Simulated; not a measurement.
# SrHg: stress in a strained cell

SrHg is deformed so: equal xy, yz and zx engineering shear strains of +1 %. What stress and forces result, by LAPW, PAW and all-electron datasets made for the crystal?

Program: an electronic-structure code. Level of theory: DFT PBEsol, scalar-relativistic. These are calculated values, not measurements.

## 1. The starting structure

It takes space group Pm-3m (No. 221, cubic). The conventional cell has a = 3.955 Å, b = 3.955 Å, c = 3.955 Å, α = 90.00°, β = 90.00°, γ = 90.00°. Sr (site symmetry m-3m) has 8 Hg at 3.43 Å as nearest neighbours. Hg (site symmetry m-3m) is surrounded by 8 Sr at 3.43 Å.

As a file:

```xyz
2
Lattice="3.9550 0.0000 0.0000 0.0000 3.9550 0.0000 0.0000 0.0000 3.9550" Properties=species:S:1:pos:R:3 pbc="T T T"
Sr    1.9775    1.9775    1.9775
Hg    0.0000    0.0000    0.0000
```

Atoms are numbered in the order of the input: Sr1, Hg2.

## 2. After the deformation

Space group Pm-3m before, R-3m after.

## 3. LAPW, all electrons

input.yaml

```yaml
crystal:
  lattice:
    - [3.955, 0.019775, 0.019775]
    - [0.019775, 3.955, 0.019775]
    - [0.019775, 0.019775, 3.955]
  atoms:
    - { symbol: Sr, position: [0.5, 0.5, 0.5] }
    - { symbol: Hg, position: [0.0, 0.0, 0.0] }
kpoints:
  mp_grid: { grid: [8, 8, 8] }
  band_path:
    path:
      - [0.0, 0.0, 0.0]
      - [0.5, 0.5, 0.5]
      - [0.5098274679, 0.4901725321, 0.5]
      - [0.5, -0.4901725321, 0.4901725321]
      - [0.5, 0.0, 0.0]
      - [0.0, 0.0, 0.0]
      - [0.4950862661, -0.4950862661, 0.0]
      - [0.5049137339, 0.0, 0.4950862661]
      - [0.5, 0.0, 0.5]
    npoints: 5
scf:
  occupations: { method: fermi_dirac, width: 0.08 }
hamiltonian:
  xc: pbesol
  pseudopotentials: { kind: all_electron, lapw: { basis_error: 0.001 } }
output:
  forces: true
  stress: true
  eigenvalues: true
```

Launch:

```
$ dft run input.yaml --threads 1 --pin off --max-ram 3072MiB --backend cpu --events-out ev --progress --plain --runs-dir out
```

The log of the run:

```text
LAPW: plane waves up to 6.168 Å⁻¹, error target 1.0e-3 eV per atom; small_component_spin mean_spin; Sr in spheres of 1.605 Å, 26 of its electrons in bands, Dirac shells []; Hg in spheres of 1.809 Å, 34 of its electrons in bands, Dirac shells []
Engine: dft
Pseudopotentials: kind: all_electron
Pseudopotential: Sr, LAPW, valence charge 26, Koelling and Harmon's equation, gaussian nucleus
Pseudopotential: Hg, LAPW, valence charge 34, Koelling and Harmon's equation, gaussian nucleus
Functional definition: PBEsol
  exchange = pbesol_x
  correlation = pbesol_c
Crystal: 2 atoms, lattice volume = 61.860 Å³
Basis set: ecut = 144.94341301878657 eV, 251 PW (Γ), exchange–correlation at level 2
Bands: 36, of which v1, the nominal top of the filled ones, is band 30 counted from 1 (29 counted from 0)
Symmetry: 12 space group operations
Space group: R-3m (ITA 166), of the structure as read, at distance tolerance 4.0e-5 Å
k-points: 65 of 512
Non-local potential: Sr, projectors of the file, none
Non-local potential: Hg, projectors of the file, none
Initial density: superposition of atomic densities (chi_scale 0.1, normalization cell, long waves kept (reshape's long-wave potential 0.00 eV rms))
Initial wavefunctions: plane waves of lowest kinetic energy (no species holds an atomic orbital)
Functional: x = pbesol(κ = 0.804, μ = 0.12345679012345678), c = pbesol(β = 0.046)
iter 1 solved again at ethr=6.22e-5 eV; its pass at ethr=1.00e-1 eV (dr2=3.73e-2 eV) is discarded
SCF iter   1: F=—  HF=-620152.952998 eV  |F-HF|=—  |Δ(HF+E_count)|=         —  Δρ=7.18e-3  dr2=3.73e-2  ethr=6.22e-5  ⟨swp⟩=3.1  Hψ=14688  notcnv=0
preconditioner: auto → Kerker (q_TF=auto, 2.714 Å⁻¹)  [metal: Δε(μ)=0.037 eV  Ē_g=12.537 eV  σ=0.080 eV  W_gap=0.11  n_scr=18 (ndim 8)  ℏωp=21.1 eV  f_vac=0.000  D(μ)=1.58/eV (n_scr^D=6)]
SCF iter   2: F=—  HF=-620152.737601 eV  |F-HF|=—  |Δ(HF+E_count)|=   2.15e-1  Δρ=3.41e-3  dr2=1.24e-2  ethr=6.22e-5  ⟨swp⟩=3.0  Hψ=8051  notcnv=0
SCF iter   3: F=—  HF=-620152.693373 eV  |F-HF|=—  |Δ(HF+E_count)|=   4.42e-2  Δρ=2.76e-3  dr2=5.88e-3  ethr=2.06e-5  ⟨swp⟩=2.1  Hψ=7252  notcnv=0
SCF iter   4: F=—  HF=-620152.694916 eV  |F-HF|=—  |Δ(HF+E_count)|=   1.54e-3  Δρ=1.84e-3  dr2=3.41e-3  ethr=9.80e-6  ⟨swp⟩=2.0  Hψ=7247  notcnv=0
SCF iter   5: F=—  HF=-620152.695600 eV  |F-HF|=—  |Δ(HF+E_count)|=   6.84e-4  Δρ=7.56e-4  dr2=8.20e-4  ethr=5.69e-6  ⟨swp⟩=2.0  Hψ=7240  notcnv=0
iter 6 solved again at ethr=8.34e-8 eV; its pass at ethr=1.37e-6 eV (dr2=5.00e-5 eV) is discarded
SCF iter   6: F=—  HF=-620152.695478 eV  |F-HF|=—  |Δ(HF+E_count)|=   1.22e-4  Δρ=1.62e-4  dr2=5.00e-5  ethr=8.34e-8  ⟨swp⟩=2.0  Hψ=12089  notcnv=0
SCF iter   7: F=—  HF=-620152.695459 eV  |F-HF|=—  |Δ(HF+E_count)|=   1.94e-5  Δρ=1.02e-4  dr2=1.71e-5  ethr=8.34e-8  ⟨swp⟩=2.0  Hψ=7247  notcnv=0
SCF iter   8: F=—  HF=-620152.695450 eV  |F-HF|=—  |Δ(HF+E_count)|=   9.07e-6  Δρ=5.73e-5  dr2=5.39e-6  ethr=2.85e-8  ⟨swp⟩=2.0  Hψ=7247  notcnv=0
SCF iter   9: F=—  HF=-620152.695447 eV  |F-HF|=—  |Δ(HF+E_count)|=   2.15e-6  Δρ=1.34e-5  dr2=2.33e-7  ethr=8.99e-9  ⟨swp⟩=2.0  Hψ=7248  notcnv=0
SCF iter  10: F=-620152.695447 eV  HF=-620152.695447 eV  |F-HF|=7.92e-9  |Δ(HF+E_count)|=   2.27e-7  Δρ=3.98e-6  dr2=1.06e-8  ethr=3.88e-10  ⟨swp⟩=2.1  Hψ=7256  notcnv=0
SCF 1 converged in 10 iterations: F = -620152.695447 eV  dr2 = 1.06e-8
NSCF: frozen V_eff on 41 k-points
SCF converged after 10 iterations
Free energy (F): -620152.695447 eV
Harris-Foulkes:  -620152.695447 eV  (|F-HF|=7.92e-9)
Internal energy: -620152.661583 eV  (E = F + TS)
E sigma→0 (E₀):  -620152.678515 eV
Entropy (-TS):   -0.033864 eV (-16.932 meV/atom)
Fermi energy:    12.371195 eV
--- Per-component energies (eV) ---
  E_band       = -4164.948442
  E_kinetic    = 699532.328734
  E_xc         = -12799.054374
  E_electrostatic = -1306885.935943  (all electrons and nuclei)
  E_smearing   = -0.033864  (= −TS)
  E_closure    = 0.000000  (closes the sum)
  E_atoms      = -620149.160272  (free atoms, spherical and without spin; not in F)
  Σ components = -620152.695447   (vs F -620152.695447, Δ=0.00e0)
  Basis errors (estimates in eV, not in F): energy 2.7e-4 per atom: plane waves 2.4e-4 (1.3e-4 summed), levels above the bands 2.2e-32, relativity 4.5e-9, radial functions 3.2e-5, core shells 1.4e-7; eigenvalues (radial functions only) 3.1e-6; not estimated: angular momenta, meshes, grids; target (lapw.basis_error) 1.0e-3; muffin-tin radii Sr 1.605 Å, Hg 1.809 Å
--- Forces (eV/Å), atoms counted from 1 ---
  atom   1  Sr    -0.00000000    -0.00000000     0.00000000
  atom   2  Hg     0.00000000    -0.00000000    -0.00000000
  max |Σ_I F_I| component: 7.23e-31 eV/Å
--- Stress (GPa, compression-positive) ---
       -0.917963      -0.170104      -0.170104
       -0.170104      -0.917963      -0.170104
       -0.170104      -0.170104      -0.917963
  P = ⅓ Tr σ = -0.9180 GPa (-9.180 kbar)
--- Band table (eV; the first three rows and the last of 65) ---
  k-point 0: bands = ["-238.0791", "-238.0791", "-238.0791", "-110.2791", "-110.2791", "-110.2769", "-110.2769", "-110.2769", "-102.9109", "-80.9288", "-80.9262", "-80.9238", "-80.9238", "-80.9215", "-80.9213", "-80.9213", "-51.2786", "-51.2786", "-51.2708", "-23.2935", "-5.2453", "-5.2453", "-5.2399", "5.0528", "5.0528", "5.3819", "5.3819", "5.4042", "5.5517", "13.9786", "13.9786", "16.4793", "16.4793", "16.4845", "17.8268", "17.8395"]
  k-point 1: bands = ["-238.0791", "-238.0791", "-238.0791", "-110.2791", "-110.2791", "-110.2769", "-110.2769", "-110.2769", "-102.9109", "-80.9288", "-80.9262", "-80.9238", "-80.9238", "-80.9215", "-80.9213", "-80.9213", "-51.2787", "-51.2786", "-51.2708", "-23.2914", "-5.2849", "-5.2427", "-5.2388", "5.0628", "5.0996", "5.3729", "5.3795", "5.4006", "5.7403", "13.6079", "13.9871", "15.9492", "15.9559", "15.9848", "17.8181", "18.4584"]
  k-point 2: bands = ["-238.0791", "-238.0791", "-238.0791", "-110.2791", "-110.2791", "-110.2769", "-110.2769", "-110.2769", "-102.9109", "-80.9288", "-80.9262", "-80.9238", "-80.9238", "-80.9215", "-80.9213", "-80.9213", "-51.2789", "-51.2786", "-51.2709", "-23.2862", "-5.3824", "-5.2363", "-5.2324", "5.0870", "5.2027", "5.3515", "5.3606", "5.4051", "6.2932", "12.2493", "14.0082", "15.2325", "15.2887", "16.3250", "17.7700", "19.5678"]
  k-point 64: bands = ["-238.0791", "-238.0791", "-238.0791", "-110.2791", "-110.2791", "-110.2769", "-110.2769", "-110.2769", "-102.9109", "-80.9288", "-80.9262", "-80.9238", "-80.9238", "-80.9215", "-80.9213", "-80.9213", "-51.2793", "-51.2793", "-51.2715", "-23.2517", "-5.4378", "-5.4362", "-5.4362", "5.2179", "5.2179", "5.2216", "5.6355", "5.6355", "9.9063", "11.4472", "11.4994", "11.4994", "17.5436", "17.6982", "17.6982", "19.0900"]
```

It took 11 s on 1 thread of Intel Xeon 6975P-C (Granite Rapids), shared host; peak memory 0.41 GiB.

Read from it: pressure -0.92 GPa; no gap.

## 4. Frozen-core PAW

input.yaml

```yaml
crystal:
  lattice:
    - [3.955, 0.019775, 0.019775]
    - [0.019775, 3.955, 0.019775]
    - [0.019775, 0.019775, 3.955]
  atoms:
    - { symbol: Sr, position: [0.5, 0.5, 0.5] }
    - { symbol: Hg, position: [0.0, 0.0, 0.0] }
kpoints:
  mp_grid: { grid: [8, 8, 8] }
scf:
  occupations: { method: fermi_dirac, width: 0.08 }
hamiltonian:
  xc: pbesol
  pseudopotentials: { kind: paw }
output:
  forces: true
  stress: true
  eigenvalues: true
  efg: { contact_densities: true }
```

Launch:

```
$ dft run input.yaml --threads 1 --pin off --max-ram 3072MiB --backend cpu --events-out ev --progress --plain --runs-dir out
```

The log of the run:

```text
Sr, Hg: output.efg is read without spin–orbit coupling, which moves field gradients at and beside such atoms by some per cent and up to a factor of two; PAW files take it under magnetization.noncollinear and magnetization.spin_orbit
[... 1 set-up line as earlier in the session ...]
Pseudopotentials: kind: paw
Pseudopotential: Sr, paw, valence charge 10, recommended cutoff 420 eV (normal)
Pseudopotential: Hg, paw, valence charge 20, recommended cutoff 420 eV (normal)
[... 3 set-up lines as earlier in the session ...]
Crystal: 2 atoms, lattice volume = 61.860 Å³
Basis set: ecut = 420 eV, 1219 PW (Γ), exchange–correlation on 54×54×54 points (8 copies of the dense FFT grid, shifted against one another)
Bands: 19, of which v1, the nominal top of the filled ones, is band 15 counted from 1 (14 counted from 0)
[... 2 set-up lines as earlier in the session ...]
k-points: 65 of 512
Non-local potential: Sr, projectors of the file, l = 0: 3, l = 1: 2, l = 2: 2
Non-local potential: Hg, projectors of the file, l = 0: 3, l = 1: 2, l = 2: 2, l = 3: 1
PAW form: soft (Blöchl's): semilocal exchange-correlation on the pseudo side does not see the compensation charge
PAW frozen core: Sr, regenerated for the run's functional, and the local potential with it (the file was generated under x = pbe(κ = 0.804, μ = 0.2195149727645171), c = pbe(β = 0.06672455060314922))
PAW frozen core: Hg, regenerated for the run's functional, and the local potential with it (the file was generated under x = pbe(κ = 0.804, μ = 0.2195149727645171), c = pbe(β = 0.06672455060314922))
PAW one-centre angular grid: Sr, 110 points (default); XC on 64 Gauss nodes
PAW one-centre angular grid: Hg, 590 points (default); XC on 64 Gauss nodes
Initial density: superposition of atomic densities (neutral atoms: chi_scale 0, normalization atom), corrected by the library's trained network
Initial wavefunctions: pseudopotential atomic-orbital guess
[... 1 set-up line as earlier in the session ...]
SCF iter   1: F=—  HF=-17161.376091 eV  |F-HF|=—  |Δ(HF+E_count)|=         —  Δρ=1.81e-3  dr2=2.15e-3  ethr=1.77e-3  ⟨swp⟩=6.3  Hψ=6523  notcnv=0
preconditioner: auto → Kerker (q_TF=auto, 2.418 Å⁻¹)  [metal: Δε(μ)=0.031 eV  Ē_g=11.966 eV  σ=0.080 eV  W_gap=0.10  n_scr=18 (ndim 8)  ℏωp=21.1 eV  f_vac=0.000  D(μ)=1.63/eV (n_scr^D=6)]
SCF iter   2: F=—  HF=-17161.378128 eV  |F-HF|=—  |Δ(HF+E_count)|=   2.04e-3  Δρ=1.04e-3  dr2=7.59e-4  ethr=7.16e-6  ⟨swp⟩=3.3  Hψ=3135  notcnv=0
SCF iter   3: F=—  HF=-17161.377931 eV  |F-HF|=—  |Δ(HF+E_count)|=   1.97e-4  Δρ=3.74e-4  dr2=1.00e-4  ethr=2.53e-6  ⟨swp⟩=2.3  Hψ=1903  notcnv=0
SCF iter   4: F=—  HF=-17161.377925 eV  |F-HF|=—  |Δ(HF+E_count)|=   6.32e-6  Δρ=1.27e-4  dr2=1.94e-5  ethr=3.33e-7  ⟨swp⟩=2.0  Hψ=1926  notcnv=0
SCF iter   5: F=—  HF=-17161.377921 eV  |F-HF|=—  |Δ(HF+E_count)|=   3.79e-6  Δρ=7.58e-5  dr2=6.32e-6  ethr=6.46e-8  ⟨swp⟩=2.6  Hψ=1946  notcnv=0
SCF iter   6: F=—  HF=-17161.377919 eV  |F-HF|=—  |Δ(HF+E_count)|=   1.77e-6  Δρ=1.46e-5  dr2=3.81e-7  ethr=2.11e-8  ⟨swp⟩=2.0  Hψ=1674  notcnv=0
SCF iter   7: F=-17161.377919 eV  HF=-17161.377919 eV  |F-HF|=7.39e-8  |Δ(HF+E_count)|=   1.09e-7  Δρ=8.22e-6  dr2=8.40e-8  ethr=3.33e-10  ⟨swp⟩=6.7  Hψ=5685  notcnv=0
SCF 1 converged in 7 iterations: F = -17161.377919 eV  dr2 = 8.40e-8
SCF converged after 7 iterations
Free energy (F): -17161.377919 eV
Harris-Foulkes:  -17161.377919 eV  (|F-HF|=7.39e-8)
Internal energy: -17161.344056 eV  (E = F + TS)
E sigma→0 (E₀):  -17161.360988 eV
Entropy (-TS):   -0.033863 eV (-16.931 meV/atom)
Fermi energy:    10.378149 eV
--- Per-component energies (eV) ---
  E_band       = -560.605972
  E_kinetic    = 848.626281
  E_local      = -3794.522154  (includes V_loc(G=0)·N_el)
  E_nonlocal   = 278.032271
  E_hartree    = 1507.856284
  E_xc         = -390.748390
  E_vxc        = -423.392374  (∫ρ·V_xc dr)
  E_paw        = -12444.535863  (= ΣΔE_a)
  E_vpaw       = -485.045296  (= ΣTr[D̂ρ^β])
  E_aug_tail   = 0.000887  (compensation charges beyond the density's cutoff)
  E_ewald      = -3166.516371
  E_core_change = 0.462999  (= ΣΔE_core)
  E_smearing   = -0.033863  (= −TS)
  E_closure    = 0.000000  (closes the sum)
  Σ components = -17161.377919   (vs F -17161.377919, Δ=0.00e0)
--- Forces (eV/Å), atoms counted from 1 ---
  atom   1  Sr    -0.00000000     0.00000000    -0.00000000
  atom   2  Hg     0.00000000     0.00000000    -0.00000000
  max |Σ_I F_I| component: 5.26e-31 eV/Å
--- Stress (GPa, compression-positive) ---
       -0.916672      -0.170043      -0.170043
       -0.170043      -0.916672      -0.170043
       -0.170043      -0.170043      -0.916672
  P = ⅓ Tr σ = -0.9167 GPa (-9.167 kbar)
--- PAW observables at the nuclei: V_zz in 10²¹ V/m², potentials from the cell's mean, atoms counted from 1 ---
  atom   1  Sr V_zz =    +0.062792   η = 0.0000   by run symmetry: allowed
            electrostatic potential = -5510.970054 V   contact ρ = 400394.670209 e/Å³
  atom   2  Hg V_zz =    -1.208794   η = 0.0000   by run symmetry: allowed
            electrostatic potential = -16789.819093 V   contact ρ = 14111939.958013 e/Å³
--- Band table (eV; the first three rows and the last of 65) ---
  k-point 0: bands = ["-104.9125", "-53.2764", "-53.2764", "-53.2681", "-25.2868", "-7.2383", "-7.2383", "-7.2329", "3.0591", "3.0591", "3.3880", "3.3880", "3.4105", "3.5583", "11.9854", "11.9854", "14.4869", "14.4869", "14.4923"]
  k-point 1: bands = ["-104.9125", "-53.2764", "-53.2764", "-53.2681", "-25.2846", "-7.2779", "-7.2357", "-7.2318", "3.0690", "3.1058", "3.3790", "3.3856", "3.4069", "3.7469", "11.6148", "11.9940", "13.9565", "13.9634", "13.9921"]
  k-point 2: bands = ["-104.9125", "-53.2766", "-53.2763", "-53.2682", "-25.2795", "-7.3754", "-7.2293", "-7.2254", "3.0932", "3.2090", "3.3576", "3.3668", "3.4113", "4.2999", "10.2562", "12.0151", "13.2395", "13.2957", "14.3324"]
  k-point 64: bands = ["-104.9125", "-53.2771", "-53.2771", "-53.2688", "-25.2449", "-7.4307", "-7.4292", "-7.4292", "3.2240", "3.2240", "3.2280", "3.6416", "3.6416", "7.9134", "9.4542", "9.5063", "9.5063", "15.5510", "15.7056"]
```

Wall time 3.2 s (1 thread of Intel Xeon 6975P-C (Granite Rapids), shared host); peak memory 0.44 GiB.

Result: pressure -0.92 GPa; no gap; Vzz Sr1 0.06 (η = 0.00), Hg2 -1.21 (η = 0.00) (10²¹ V/m²).

(Continued in part 2 of 2.)
